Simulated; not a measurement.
# SnO: response to strain

Aim: deform SnO (zz strain of +2 %) and compute stress, forces and field gradients with LAPW, PAW and all-electron datasets made for the crystal.

Method: DFT PBEsol, scalar-relativistic.

**1. The starting structure**

It takes space group P4/nmm (No. 129, tetragonal). The conventional cell has a = 3.802 Å, b = 3.802 Å, c = 4.836 Å, α = 90.00°, β = 90.00°, γ = 90.00°. Around Sn (site symmetry 4mm) lie 4 O at 2.22 Å. O (site symmetry -4m2) has 4 Sn at 2.22 Å as nearest neighbours.

As a file:

```xyz
4
Lattice="3.8020 0.0000 0.0000 0.0000 3.8020 0.0000 0.0000 0.0000 4.8360" Properties=species:S:1:pos:R:3 pbc="T T T"
Sn    0.0000    1.9010    1.1534
Sn    1.9010    0.0000    3.6826
O     0.0000    0.0000    0.0000
O     1.9010    1.9010    0.0000
```

Atoms are numbered in the order of the input: Sn1, Sn2, O3, O4.

**2. After the deformation**

Space group P4/nmm before, P4/nmm after.

**3. LAPW, all electrons**

input.yaml

```yaml
crystal:
  lattice:
    - [3.802, 0.0, 0.0]
    - [0.0, 3.802, 0.0]
    - [0.0, 0.0, 4.93272]
  atoms:
    - { symbol: Sn, position: [0.0, 0.5, 0.2385] }
    - { symbol: Sn, position: [0.5, 0.0, 0.7615] }
    - { symbol: O, position: [0.0, 0.0, 0.0] }
    - { symbol: O, position: [0.5, 0.5, 0.0] }
kpoints:
  mp_grid: { grid: [8, 8, 6] }
  band_path:
    path:
      - [0.0, 0.0, 0.0]
      - [0.0, 0.5, 0.0]
      - [0.5, 0.5, 0.0]
      - [0.0, 0.0, 0.0]
      - [0.0, 0.0, 0.5]
      - [0.0, 0.5, 0.5]
      - [0.5, 0.5, 0.5]
      - [0.0, 0.0, 0.5]
      - [0.0, 0.5, 0.0]
    npoints: 5
scf:
  occupations: { method: fermi_dirac, width: 0.01 }
hamiltonian:
  xc: pbesol
  pseudopotentials: { kind: all_electron, lapw: { basis_error: 0.001 } }
output:
  forces: true
  stress: true
  eigenvalues: true
```

Command:

```sh
> dft run input.yaml --threads 1 --pin off --max-ram 6144MiB --backend cpu --events-out ev --progress --plain --runs-dir out
```

**4. Frozen-core PAW**

input.yaml

```yaml
crystal:
  lattice:
    - [3.802, 0.0, 0.0]
    - [0.0, 3.802, 0.0]
    - [0.0, 0.0, 4.93272]
  atoms:
    - { symbol: Sn, position: [0.0, 0.5, 0.2385] }
    - { symbol: Sn, position: [0.5, 0.0, 0.7615] }
    - { symbol: O, position: [0.0, 0.0, 0.0] }
    - { symbol: O, position: [0.5, 0.5, 0.0] }
kpoints:
  mp_grid: { grid: [8, 8, 6] }
scf:
  occupations: { method: fermi_dirac, width: 0.01 }
hamiltonian:
  xc: pbesol
  pseudopotentials: { kind: paw }
output:
  forces: true
  stress: true
  eigenvalues: true
  efg: { contact_densities: true }
```

**5. All-electron PAW on datasets made for the crystal**

Changes to input.yaml since step 4:

```diff
@@ -16,3 +16,3 @@
   xc: pbesol
-  pseudopotentials: { kind: paw }
+  pseudopotentials: { kind: all_electron, datasets: crystal }
 output:
```

(Steps that only read results are left out.)

What does the calculation give? Wanted: pressure; largest shear or deviatoric stress.

As calculated:

| quantity | value |
| --- | --- |
| pressure | LAPW -1.64, PAW -1.61, crystal datasets -1.64 GPa |
| largest shear or deviatoric stress (LAPW) | 0.98 GPa |

In words: The largest part of the stress beyond the pressure is 0.98 GPa in size, in the zz component; the atoms are carried along and not relaxed. No run of the undeformed cell stands beside it, so the pressure holds what the given cell had before the change. PAW: stress within 0.03 GPa of LAPW, forces within 4 meV/Å. Crystal datasets: stress within 0.01 GPa of LAPW, forces within 1 meV/Å.

**Sources of the measured values.**

The phase meant is tetragonal SnO (α-PbO type, P4/nmm). In ¹¹⁹Sn Mössbauer spectra of a reference powder, the major doublet has a quadrupole splitting of 1.38 ± 0.01 mm/s, stable from 20 to 300 K, and an isomer shift relative to BaSnO₃ that rises on cooling to 2.85 ± 0.01 mm/s at 20 K [1].

Resistivity of polycrystalline powder places the insulator–metal transition near 6 GPa, or near 5 GPa in the same paper's phase diagram [5]; earlier infrared and x-ray work quoted there gives about 5 GPa at room temperature, without structural change [5]. The superconducting onset is 1.3 K at 5.8 GPa and 1.7 K at 7.9 GPa, where zero resistivity is reached at 0.8 K [5]. By the criterion of a 10% resistivity drop, Tc peaks at 1.4 K at 9.3 GPa and falls to about 0.4 K at 16.2 GPa [5].

Tauc plots give an indirect gap of 0.68 eV from photoconductance of an ALD-grown transistor channel containing minority SnO₂, and a direct gap of 2.9 eV from absorption of an ALD film [6]. The exponent printed for the direct plot is that of an indirect gap, but the result lies near the usual direct gap of about 2.7 eV.

Unintentionally doped (001) MBE films have in-plane Seebeck coefficients at room temperature of 480 ± 45 and 523 ± 7 μV/K on YSZ(001), and 616 ± 26 μV/K for a textured film on Al₂O₃(0001), at Hall hole densities of 2.5, 3.8 and 4.8 × 10¹⁸ cm⁻³ respectively [2]. This rise with hole density is the reverse of simple single-band behaviour, so the films do not form a plain doping series.

A sputtered film annealed in air shows Raman peaks at 112.1 and 211 cm⁻¹, assigned to A1g and B1g respectively [4]; the positions are as usual, but the accepted labels are the reverse.

In mixed-valence films under copper oxide, the fitted Sn²⁺ 4d5/2 and 4d3/2 levels lie at 25.6 and 26.7 eV [4]. A calculation without spin-orbit coupling gives a single 4d level, to be compared with their weighted mean, about 0.4 eV deeper than 4d5/2.

Least secure are two XPS features of a mixed SnO₂/SnO powder: an O 1s component at 530.1 eV, which overlaps strongly with that of SnO₂, and a valence-band shoulder near 2.8 eV, attributed to Sn 5s-derived states of SnO by comparison with a summed spectrum [3].

Sources

[1] "Debye Temperature Evaluation for Secondary Battery Cathode of α-SnxFe1−xOOH Nanoparticles Derived from the 57Fe- and 119Sn-Mössbauer Spectra" (2024, doi:10.3390/ijms25052488)
[2] "Plasma-assisted molecular beam epitaxy of SnO(001) films: Metastability, hole transport properties, Seebeck coefficient, and effective hole mass" (2020, arXiv:2007.13448)
[3] "Structural and electronic phase evolution of Tin dioxide" (2016, arXiv:1606.08137)
[4] "Low Temperature Processed Complementary Metal Oxide Semiconductor (CMOS) Device by Oxidation Effect from Capping Layer" (2015, doi:10.1038/srep09617)
[5] "Superconductivity in SnO: a Nonmagnetic Analog to Fe-based Superconductors?" (2010, arXiv:1009.3787)
[6] "Defect density of states of tin oxide and copper oxide p-type thin-film transistors" (2024, arXiv:2412.09533)

Time and hardware: 3 timed runs behind this (inputs of 4 atoms) took 6.9 to 61 s of wall time each, on one thread of Arm Neoverse V2. The hosts were shared, so the times are rough. The program was a development build.
